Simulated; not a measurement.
# GaN: two normal modes frozen in, part 2 of 3

How does the energy of GaN (F-43m, No. 216; 2 atoms in the cell) change over two coordinates at once? A grid of runs gives the map.

DFT PBEsol, scalar-relativistic, plane waves, PAW. Earlier steps stand in the parts before.

### 5 Harmonic modes of this cell

Contents of input.yaml:

```yaml
crystal:
  lattice:
    - [0.0, 2.2489555081, 2.2489555081]
    - [2.2489555081, 0.0, 2.2489555081]
    - [2.2489555081, 2.2489555081, 0.0]
  atoms:
    - { symbol: Ga, position: [0.0, 0.0, 0.0] }
    - { symbol: "N", position: [0.75, 0.75, 0.75] }
basis:
  ecutwfc: 520.0
kpoints:
  mp_grid: { grid: [10, 10, 10] }
hamiltonian:
  xc: pbesol
  pseudopotentials: { kind: paw }
scf:
  occupations: { method: gaussian, width: 0.05 }
output:
  eigenvalues: true
phonons:
  method: fd
  supercell: [1, 1, 1]
  amplitude: 0.02
  eigenvectors: true
  dielectric: false
```

The run is started by

```sh
dft run input.yaml --threads 1 --pin off --max-ram 2048MiB --backend cpu --events-out ev --progress --plain --runs-dir out
```

The log of the run, cut to the lines that bear on the results:

```text
Warning: RAYON_NUM_THREADS=1 ignored (pool sized by the plan → 1); use --threads N
[...]
Pseudopotentials: kind: paw
Pseudopotential: Ga, paw, valence charge 13, recommended cutoff 420 eV (normal), Ga.paw
Pseudopotential: N, paw, valence charge 5, recommended cutoff 420 eV (normal), N.paw
Functional definition: PBEsol
[...]
Crystal: 2 atoms, lattice volume = 22.750 Å³
[...]
  ASR residual: 3.791e-4 → 0.000e0 eV/Å²; symmetrization residual: 4.444e-5 eV/Å²
  largest component of a force at the reference: 2.4e-16 eV/Å
  ASR residual per site (eV/Å²): 3.79e-4 2.08e-4
  Γ frequencies (cm⁻¹): 0.00 0.00 0.00 536.99 536.99 536.99
  density of states and harmonic sums: on the 24×24×24 q-mesh, interpolated from the force constants of a 1×1×1 supercell (no non-analytic term)
  largest difference from the sums on the solved wave vectors: F 3.68e-1 eV, S 6.26e-4 and C_V 2.58e-4 eV/K
[...]
```

Wall time 23 s (1 thread of Arm Neoverse N1, shared host); peak memory 0.38 GiB.

Wavenumbers in cm⁻¹, from the file of eigenvectors (i: imaginary; no LO–TO term): 1: 0, 2: 0, 3: 0, 4: 537, 5: 537, 6: 537. Three modes near zero are the rigid translations.

### 6 The grid

The energy is mapped over two normal modes frozen in (zone-centre modes of the cell shown).

- amplitude of mode 4 (537 cm⁻¹), largest displacement: 9 values from −0.130 to 0.130 Å
- amplitude of mode 5 (537 cm⁻¹), largest displacement: 9 values from −0.130 to 0.130 Å

Nothing else is relaxed (the cell and all other modes fixed). Energies count from the relaxed high-symmetry cell. Points are written as (first, second).

The patterns, per unit of each coordinate (Å):

```csv
atom,x1,y1,z1,x2,y2,z2
Ga1,-0.201,0.000,0.000,0.000,0.000,-0.201
N2,1.000,0.000,0.000,0.000,0.000,1.000
```

Of the runs on the grid, 8 are shown in the steps below; the others differ only in the two coordinates.

### 7 Grid point (−0.065 Å, −0.065 Å)

Contents of input.yaml:

```yaml
crystal:
  lattice:
    - [0.0, 2.2489555081, 2.2489555081]
    - [2.2489555081, 0.0, 2.2489555081]
    - [2.2489555081, 2.2489555081, 0.0]
  atoms:
    - { symbol: Ga, position: [0.0, 0.0058063279, 0.0] }
    - { symbol: "N", position: [0.75, 0.7210976941, 0.75] }
basis:
  ecutwfc: 520.0
kpoints:
  mp_grid: { grid: [10, 10, 10] }
hamiltonian:
  xc: pbesol
  pseudopotentials: { kind: paw }
scf:
  occupations: { method: gaussian, width: 0.05 }
output:
  forces: true
  stress: true
  eigenvalues: true
```

The run is started by

```sh
dft run input.yaml --threads 1 --pin off --max-ram 2048MiB --backend cpu --events-out ev --progress --plain --runs-dir out
```

The log of the run, cut to the lines that bear on the results:

```text
Warning: RAYON_NUM_THREADS=1 ignored (pool sized by the plan → 1); use --threads N
[...]
[... 4 set-up lines as earlier in the session ...]
[...]
Crystal: 2 atoms, lattice volume = 22.750 Å³
[...]
  atom   1  Ga    -0.98657889     0.33670688    -0.98657889
  atom   2  N      0.98657853    -0.33670590     0.98657853
[...]
--- Stress (GPa, compression-positive) ---
        0.962161      -4.791638       1.643072
       -4.791638       1.837619      -4.791638
        1.643072      -4.791638       0.962161
  P = ⅓ Tr σ = 1.2540 GPa (12.540 kbar)
--- Band table (eV; the first three rows and the last of 282) ---
  k-point 0: bands = ["-6.4197", "-3.9383", "-3.9066", "-3.8585", "-3.5873", "-3.5839", "9.3562", "9.6182", "9.7849", "11.3099", "19.7458", "19.8217", "20.0828"]
[...]
```

Wall time 16 s (1 thread of Arm Neoverse N1, shared host); peak memory 0.41 GiB.

Energy on the map's scale: 76 meV.

### 8 The same system, input altered

input.yaml: that of step 7 with these lines changed.

```diff
@@ -16,6 +16,7 @@
 scf:
-  occupations: { method: gaussian, width: 0.05 }
+  occupations: { method: fixed }
+  max_iter: 60
 output:
   forces: true
+  eigenvalues: true
   stress: true
-  eigenvalues: true
```

The run is started by

```sh
dft run input.yaml --threads 1 --pin off --max-ram 2048MiB --backend cpu --events-out ev --progress --plain --runs-dir out
```

The log of the run, cut to the lines that bear on the results:

```text
Warning: RAYON_NUM_THREADS=1 ignored (pool sized by the plan → 1); use --threads N
[...]
[... 4 set-up lines as earlier in the session ...]
[...]
Crystal: 2 atoms, lattice volume = 22.750 Å³
[...]
  atom   1  Ga    -0.98657690     0.33670207    -0.98657690
  atom   2  N      0.98656623    -0.33670353     0.98656623
[...]
--- Stress (GPa, compression-positive) ---
        0.962260      -4.791602       1.643055
       -4.791602       1.837713      -4.791602
        1.643055      -4.791602       0.962260
  P = ⅓ Tr σ = 1.2541 GPa (12.541 kbar)
--- Band table (eV; the first three rows and the last of 282) ---
  k-point 0: bands = ["-6.4197", "-3.9383", "-3.9065", "-3.8584", "-3.5872", "-3.5839", "9.3562", "9.6182", "9.7849", "11.3099", "19.7458", "19.8217", "20.0828"]
[...]
```

Run time: 16 s. Hardware: 1 thread of Arm Neoverse N1, shared host; peak memory 0.4 GiB.

### 9 Checking the result

The program finished normally. That alone doesn't make the input a sound one.

Fixed occupations are right only where a gap separates filled from empty bands at every k-point. This system has one (1.53 eV on the mesh), so they are sound here.

The occupations need no remedy; a run with other occupations serves as a check.

| run | ending | energy change | pressure (GPa) | gap (eV) | force (eV/Å) | cycles | time |
| --- | --- | --- | --- | --- | --- | --- | --- |
| step 7 | converged | 0 | 1.3 | 1.53 | 1.44 | 6 | 16 s |
| altered | converged | 0.0 meV/atom (σ→0) | 1.3 | 1.53 | 1.44 | 6 | 16 s |

The changed input (smearing) leaves the energy the same to the digits printed.

### 10 The run at (−0.065 Å, −0.033 Å)

input.yaml: that of step 7 with these lines changed.

```diff
@@ -6,4 +6,4 @@
   atoms:
-    - { symbol: Ga, position: [0.0, 0.0058063279, 0.0] }
-    - { symbol: "N", position: [0.75, 0.7210976941, 0.75] }
+    - { symbol: Ga, position: [-0.001451582, 0.0043547459, 0.001451582] }
+    - { symbol: "N", position: [0.7572255765, 0.7283232706, 0.7427744235] }
 basis:
```

The run is started by

```sh
dft run input.yaml --threads 1 --pin off --max-ram 2048MiB --backend cpu --events-out ev --progress --plain --runs-dir out
```

The log of the run, cut to the lines that bear on the results:

```text
Warning: RAYON_NUM_THREADS=1 ignored (pool sized by the plan → 1); use --threads N
[...]
[... 4 set-up lines as earlier in the session ...]
[...]
Crystal: 2 atoms, lattice volume = 22.750 Å³
[...]
  atom   1  Ga    -0.96552748     0.16785662    -0.49610366
  atom   2  N      0.96552697    -0.16785618     0.49610365
[...]
--- Stress (GPa, compression-positive) ---
        0.288501      -2.387110       0.823673
       -2.387110       1.135607      -4.694604
        0.823673      -4.694604       0.916483
  P = ⅓ Tr σ = 0.7802 GPa (7.802 kbar)
--- Band table (eV; the first three rows and the last of 504) ---
  k-point 0: bands = ["-6.4029", "-3.9295", "-3.8939", "-3.8653", "-3.5783", "-3.5751", "9.4086", "9.6159", "9.7509", "11.3084", "19.7506", "19.8329", "20.0191"]
[...]
```

Run time: 29 s. Hardware: 1 thread of Arm Neoverse N1, shared host; peak memory 0.51 GiB.

Energy on the map's scale: 47 meV.

### 11 Point (−0.098 Å, 0.000 Å)

input.yaml: that of step 10 with these lines changed.

```diff
@@ -6,4 +6,4 @@
   atoms:
-    - { symbol: Ga, position: [-0.001451582, 0.0043547459, 0.001451582] }
-    - { symbol: "N", position: [0.7572255765, 0.7283232706, 0.7427744235] }
+    - { symbol: Ga, position: [-0.0043547459, 0.0043547459, 0.0043547459] }
+    - { symbol: "N", position: [0.7716767294, 0.7283232706, 0.7283232706] }
 basis:
```

The run is started by

```sh
dft run input.yaml --threads 1 --pin off --max-ram 2048MiB --backend cpu --events-out ev --progress --plain --runs-dir out
```

The log of the run, cut to the lines that bear on the results:

```text
Warning: RAYON_NUM_THREADS=1 ignored (pool sized by the plan → 1); use --threads N
[...]
[... 4 set-up lines as earlier in the session ...]
[...]
Crystal: 2 atoms, lattice volume = 22.750 Å³
[...]
  atom   1  Ga    -1.42378900     0.00000000    -0.00000000
  atom   2  N      1.42378854    -0.00000000     0.00000000
[...]
--- Stress (GPa, compression-positive) ---
        0.133480       0.000000      -0.000000
        0.000000       2.013786      -7.032557
       -0.000000      -7.032557       2.013786
  P = ⅓ Tr σ = 1.3870 GPa (13.870 kbar)
--- Band table (eV; the first three rows and the last of 171) ---
  k-point 0: bands = ["-6.4248", "-3.9563", "-3.8778", "-3.8737", "-3.5922", "-3.5845", "9.3260", "9.6403", "9.7863", "11.3106", "19.7345", "19.8393", "20.0930"]
[...]
```

Run time: 10 s. Hardware: 1 thread of Arm Neoverse N1, shared host; peak memory 0.36 GiB.

That is 84 meV from the zero.

### 12 The run at (−0.033 Å, 0.000 Å)

input.yaml: that of step 11 with these lines changed.

```diff
@@ -6,4 +6,4 @@
   atoms:
-    - { symbol: Ga, position: [-0.0043547459, 0.0043547459, 0.0043547459] }
-    - { symbol: "N", position: [0.7716767294, 0.7283232706, 0.7283232706] }
+    - { symbol: Ga, position: [-0.001451582, 0.001451582, 0.001451582] }
+    - { symbol: "N", position: [0.7572255765, 0.7427744235, 0.7427744235] }
 basis:
@@ -21 +21,5 @@
   eigenvalues: true
+  write_density: true
+  write_potential: true
+  elf: true
+  volumetric_format: npy
```

The run is started by

```sh
dft run input.yaml --threads 1 --pin off --max-ram 2048MiB --backend cpu --events-out ev --progress --plain --runs-dir out
```

The log of the run, cut to the lines that bear on the results:

```text
[...]
SCF converged after 6 iterations
Free energy (F): -4122.832568 eV
[...]
E sigma→0 (E₀):  -4122.832568 eV
Fermi energy:    10.489699 eV
[...]
--- Forces (eV/Å), atoms counted from 1 ---
  atom   1  Ga    -0.48204975     0.00000000     0.00000000
  atom   2  N      0.48204955    -0.00000000     0.00000000
[...]
--- Stress (GPa, compression-positive) ---
        0.019217       0.000000      -0.000000
        0.000000       0.228911      -2.322851
       -0.000000      -2.322851       0.228911
  P = ⅓ Tr σ = 0.1590 GPa (1.590 kbar)
--- Band table (eV; the first three rows and the last of 171) ---
  k-point 0: bands = ["-6.3808", "-3.9050", "-3.8869", "-3.8772", "-3.5654", "-3.5645", "9.5189", "9.6055", "9.6730", "11.3064", "19.7885", "19.8406", "19.9094"]
[...]
```

It took 14 s on 1 thread of Arm Neoverse N1, shared host; peak memory 0.36 GiB.

The maps below are laid out on this run's own conventional cell (a, b, c = 3.181, 3.181, 4.498 Å).

Density in a lattice plane of the grid's cell (edges 3.18 and 4.50 Å, at 0.000 of the third edge), which holds Ga and N.

Ten even steps from '0' (0.04 e/Å³) to '9' (52.59 e/Å³):
```
5310000000000013
1000000000000000
0000000000000000
0000000000000000
0000000000000000
0000000000000000
0000000000000000
0000000000000000
0000000000000000
0000000000000000
0000000000000000
0000000000000000
0000000000000000
0000000000000000
0000000000000000
0000000000000000
0000000000000000
1100000000000001
5310000000000014
9610000000000016
```
Columns run along the first of these edges and rows up along the second, over one cell in 16 and 20 even steps from the bottom left corner. Atoms in the plane (fractional): Ga at (0.00, 0.00), N at (0.50, 0.74).

ELF in the same plane.

Ten even steps from ' ' (0.02) to '@' (0.85):
```
      ..::==**##%%##**==::..    
    ..::==##@@@@@@@@@@##==::..  
....::--**@@@@%%%%%%@@@@**--::..
::::--++%%@@%%++--++%%@@%%++--::
..::--**@@@@##::  ::##@@@@**--::
....--**%%@@##==::==##@@%%**--..
  ..::++##%%%%######%%%%##++::..
    ..--**##%%@@@@@@%%##**--..  
      ..--**##%%%%%%##++--..    
        ..--==++**++==--..      
          ..::::--::::..        
              ......            
                                
......                      ....
..........              ........
::::::......          ......::::
....::::::....      ....::::::..
    ..::::..............::::..  
      ..::::::::::::::::::..    
==    ..::::--++++++--::::..    
```
Columns run along the first of these edges and rows up along the second, over one cell in 16 and 20 even steps from the bottom left corner. Atoms in the plane (fractional): Ga at (0.00, 0.00), N at (0.50, 0.74).

Both are smooth fields of the valence electrons: close to the nuclei they are not physical.

The highest ELF values outside the cores: 0.85 on the N–Ga line, 0.7 Å from N.

On the map this point reads 9 meV.

### 13 The run at (−0.098 Å, −0.065 Å)

Contents of input.yaml:

```yaml
crystal:
  lattice:
    - [0.0, 2.2489555081, 2.2489555081]
    - [2.2489555081, 0.0, 2.2489555081]
    - [2.2489555081, 2.2489555081, 0.0]
  atoms:
    - { symbol: Ga, position: [-0.001451582, 0.0072579098, 0.001451582] }
    - { symbol: "N", position: [0.7572255765, 0.7138721177, 0.7427744235] }
basis:
  ecutwfc: 520.0
kpoints:
  mp_grid: { grid: [10, 10, 10] }
hamiltonian:
  xc: pbesol
  pseudopotentials: { kind: paw }
scf:
  occupations: { method: gaussian, width: 0.05 }
output:
  forces: true
  stress: true
  eigenvalues: true
```

The run is started by

```sh
dft run input.yaml --threads 1 --pin off --max-ram 2048MiB --backend cpu --events-out ev --progress --plain --runs-dir out
```

The log of the run, cut to the lines that bear on the results:

```text
[...]
SCF converged after 6 iterations
Free energy (F): -4122.717875 eV
[...]
E sigma→0 (E₀):  -4122.717875 eV
Fermi energy:    10.566652 eV
[...]
--- Forces (eV/Å), atoms counted from 1 ---
  atom   1  Ga    -1.46581073     0.50750446    -1.02160756
  atom   2  N      1.46581026    -0.50750297     1.02160741
[...]
--- Stress (GPa, compression-positive) ---
        1.034819      -4.950202       2.453740
       -4.950202       3.000568      -7.230035
        2.453740      -7.230035       2.077984
  P = ⅓ Tr σ = 2.0378 GPa (20.378 kbar)
--- Band table (eV; the first three rows and the last of 504) ---
  k-point 0: bands = ["-6.4474", "-3.9605", "-3.9124", "-3.8548", "-3.6035", "-3.5970", "9.2783", "9.6328", "9.8209", "11.3124", "19.7440", "19.8150", "20.1704"]
[...]
```

It took 29 s on 1 thread of Arm Neoverse N1, shared host; peak memory 0.51 GiB.

Energy on the map's scale: 124 meV.

### 14 The run at (−0.098 Å, −0.033 Å)

input.yaml: that of step 13 with these lines changed.

```diff
@@ -6,4 +6,4 @@
   atoms:
-    - { symbol: Ga, position: [-0.001451582, 0.0072579098, 0.001451582] }
-    - { symbol: "N", position: [0.7572255765, 0.7138721177, 0.7427744235] }
+    - { symbol: Ga, position: [-0.0029031639, 0.0058063279, 0.0029031639] }
+    - { symbol: "N", position: [0.7644511529, 0.7210976941, 0.7355488471] }
 basis:
```

The run is started by

```sh
dft run input.yaml --threads 1 --pin off --max-ram 2048MiB --backend cpu --events-out ev --progress --plain --runs-dir out
```

The log of the run, cut to the lines that bear on the results:

```text
[...]
SCF converged after 6 iterations
Free energy (F): -4122.747862 eV
[...]
E sigma→0 (E₀):  -4122.747862 eV
Fermi energy:    10.553903 eV
[...]
--- Forces (eV/Å), atoms counted from 1 ---
  atom   1  Ga    -1.43430025     0.25298630    -0.51363827
  atom   2  N      1.43429966    -0.25298559     0.51363821
[...]
--- Stress (GPa, compression-positive) ---
        0.359327      -2.465665       1.230011
       -2.465665       2.261014      -7.082286
        1.230011      -7.082286       2.030140
  P = ⅓ Tr σ = 1.5502 GPa (15.502 kbar)
--- Band table (eV; the first three rows and the last of 504) ---
  k-point 0: bands = ["-6.4305", "-3.9570", "-3.8927", "-3.8630", "-3.5950", "-3.5877", "9.3142", "9.6365", "9.7968", "11.3111", "19.7368", "19.8317", "20.1140"]
[...]
```

Wall time 29 s (1 thread of Arm Neoverse N1, shared host); peak memory 0.5 GiB.

That is 94 meV from the zero.

### 15 The run at (−0.098 Å, −0.098 Å)

input.yaml: that of step 14 with these lines changed.

```diff
@@ -6,4 +6,4 @@
   atoms:
-    - { symbol: Ga, position: [-0.0029031639, 0.0058063279, 0.0029031639] }
-    - { symbol: "N", position: [0.7644511529, 0.7210976941, 0.7355488471] }
+    - { symbol: Ga, position: [0.0, 0.0087094918, 0.0] }
+    - { symbol: "N", position: [0.75, 0.7066465412, 0.75] }
 basis:
```

The run is started by

```sh
dft run input.yaml --threads 1 --pin off --max-ram 2048MiB --backend cpu --events-out ev --progress --plain --runs-dir out
```

The log of the run, cut to the lines that bear on the results:

```text
[...]
SCF converged after 6 iterations
Free energy (F): -4122.668266 eV
[...]
E sigma→0 (E₀):  -4122.668266 eV
Fermi energy:    10.581487 eV
[...]
--- Forces (eV/Å), atoms counted from 1 ---
  atom   1  Ga    -1.51824900     0.76502650    -1.51824900
  atom   2  N      1.51824850    -0.76502438     1.51824850
[...]
--- Stress (GPa, compression-positive) ---
        2.153812      -7.471506       3.664628
       -7.471506       4.226053      -7.471506
        3.664628      -7.471506       2.153812
  P = ⅓ Tr σ = 2.8446 GPa (28.446 kbar)
--- Band table (eV; the first three rows and the last of 282) ---
  k-point 0: bands = ["-6.4756", "-3.9719", "-3.9301", "-3.8502", "-3.6184", "-3.6115", "9.2189", "9.6389", "9.8482", "11.3148", "19.7567", "19.7987", "20.2520"]
[...]
```

It took 16 s on 1 thread of Arm Neoverse N1, shared host; peak memory 0.41 GiB.

On the map this point reads 174 meV.

### 16 Grid point (−0.033 Å, −0.033 Å)

input.yaml: that of step 15 with these lines changed.

```diff
@@ -6,4 +6,4 @@
   atoms:
-    - { symbol: Ga, position: [0.0, 0.0087094918, 0.0] }
-    - { symbol: "N", position: [0.75, 0.7066465412, 0.75] }
+    - { symbol: Ga, position: [0.0, 0.0029031639, 0.0] }
+    - { symbol: "N", position: [0.75, 0.7355488471, 0.75] }
 basis:
```

The run is started by

```sh
dft run input.yaml --threads 1 --pin off --max-ram 2048MiB --backend cpu --events-out ev --progress --plain --runs-dir out
```

The log of the run, cut to the lines that bear on the results:

```text
Warning: RAYON_NUM_THREADS=1 ignored (pool sized by the plan → 1); use --threads N
[...]
[... 4 set-up lines as earlier in the session ...]
[...]
Crystal: 2 atoms, lattice volume = 22.750 Å³
[...]
  atom   1  Ga    -0.48556541     0.08368422    -0.48556541
  atom   2  N      0.48556509    -0.08368403     0.48556509
[...]
--- Stress (GPa, compression-positive) ---
        0.244059      -2.339033       0.412918
       -2.339033       0.456114      -2.339033
        0.412918      -2.339033       0.244059
  P = ⅓ Tr σ = 0.3147 GPa (3.147 kbar)
--- Band table (eV; the first three rows and the last of 282) ---
  k-point 0: bands = ["-6.3863", "-3.9104", "-3.8927", "-3.8709", "-3.5683", "-3.5674", "9.4847", "9.6053", "9.7018", "11.3069", "19.7740", "19.8360", "19.9446"]
[...]
```

Run time: 16 s. Hardware: 1 thread of Arm Neoverse N1, shared host; peak memory 0.41 GiB.

That is 19 meV from the zero.

### 17 All points together

15 points were computed, 66 more follow by symmetry. Energies in meV, from the relaxed high-symmetry cell:

```
amplitude of mode 5 (537 cm⁻¹), largest displacement (Å) ↓, amplitude of mode 4 (537 cm⁻¹), largest displacement (Å) →  −0.130  −0.098  −0.065  −0.033  0.000  0.033  0.065  0.098  0.130
                                                                                                                 0.130     314     242     190     159    148    159    190    242    314
                                                                                                                 0.098     242     174     124      94     84     94    124    174    242
                                                                                                                 0.065     190     124      76      47     38     47     76    124    190
                                                                                                                 0.033     159      94      47      19      9     19     47     94    159
                                                                                                                 0.000     148      84      38       9      0      9     38     84    148
                                                                                                                −0.033     159      94      47      19      9     19     47     94    159
                                                                                                                −0.065     190     124      76      47     38     47     76    124    190
                                                                                                                −0.098     242     174     124      94     84     94    124    174    242
                                                                                                                −0.130     314     242     190     159    148    159    190    242    314
```

On the same grid, band gap on the k-mesh (eV):

| amplitude of mode 5 (537 cm⁻¹), largest displacement (Å) ↓, amplitude of mode 4 (537 cm⁻¹), largest displacement (Å) → | −0.130 | −0.098 | −0.065 | −0.033 | 0.000 | 0.033 | 0.065 | 0.098 | 0.130 |
| --- | --- | --- | --- | --- | --- | --- | --- | --- | --- |
| 0.130 | 1.43 | 1.45 | 1.46 | 1.48 | 1.49 | 1.48 | 1.46 | 1.45 | 1.43 |
| 0.098 | 1.45 | 1.47 | 1.49 | 1.51 | 1.52 | 1.51 | 1.49 | 1.47 | 1.45 |
| 0.065 | 1.46 | 1.49 | 1.52 | 1.56 | 1.57 | 1.56 | 1.52 | 1.49 | 1.46 |
| 0.033 | 1.48 | 1.51 | 1.56 | 1.60 | 1.63 | 1.60 | 1.56 | 1.51 | 1.48 |
| 0.000 | 1.49 | 1.52 | 1.57 | 1.63 | 1.71 | 1.63 | 1.57 | 1.52 | 1.49 |
| −0.033 | 1.48 | 1.51 | 1.56 | 1.60 | 1.63 | 1.60 | 1.56 | 1.51 | 1.48 |
| −0.065 | 1.46 | 1.49 | 1.52 | 1.56 | 1.57 | 1.56 | 1.52 | 1.49 | 1.46 |
| −0.098 | 1.45 | 1.47 | 1.49 | 1.51 | 1.52 | 1.51 | 1.49 | 1.47 | 1.45 |
| −0.130 | 1.43 | 1.45 | 1.46 | 1.48 | 1.49 | 1.48 | 1.46 | 1.45 | 1.43 |

[end of part 2 of 3]
